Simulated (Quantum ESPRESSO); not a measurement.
Crystal: CuAs2.

```
CELL_PARAMETERS angstrom
-2.13338 2.13338 3.03308
2.13338 -2.13338 3.03308
2.13338 2.13338 -3.03308
ATOMIC_POSITIONS crystal
As 0.25000 0.75000 0.50000
As 0.75000 0.25000 0.50000
Cu 0.00000 0.00000 0.00000
```

The cell comes from a database or a generator and needn't be the stable form of this composition.

* Program: Quantum ESPRESSO 7.5
* Task: single point
* Functional: PBE
* Potentials or basis: SSSP 1.3 efficiency PBE
* Cutoff: 748 eV
* Density cutoff: 5987 eV
* k mesh: 9 × 9 × 9
* Occupations: fermi-dirac, width 0.05 eV
* Spin: no spin polarisation

On this cell: pressure 0.4 GPa; largest force under 0.003 eV/Å; band gap on the k mesh none (metal or under the smearing width).

The same run follows on a disturbed copy (atoms moved at random, drawn with an rms of 0.05 Å):

```
As Cu
1.0
    -2.13338    2.13338    3.03308
     2.13338   -2.13338    3.03308
     2.13338    2.13338   -3.03308
As Cu
2 1
Direct
  0.24946 0.74293 0.48942
  0.74104 0.23195 0.49244
  0.99808 0.00179 0.99889
```

Q: What changes?

A: The energy (extrapolated to zero smearing) moves by +2.2 meV/atom; pressure 0.5 GPa; largest force 0.153 eV/Å; band gap on the k mesh none (metal or under the smearing width).

Forces on the atoms (eV/Å):
```
As   0.066  0.003 -0.050
As   0.045 -0.035  0.142
Cu  -0.111  0.032 -0.092
```

Stress tensor (GPa, compression positive):
```
 0.30  0.01  0.05
 0.01  0.74 -0.05
 0.05 -0.05  0.59
```

Of two timed runs behind this (PBE single point; inputs of 3 atoms), the shorter took 78 s of wall time and the longer 4.6 min, on one thread of Arm Neoverse V1. Launch command of the longer: `OMP_NUM_THREADS=1 pw.x -in pw.in > pw.out`. The hosts were shared, so the times are rough.
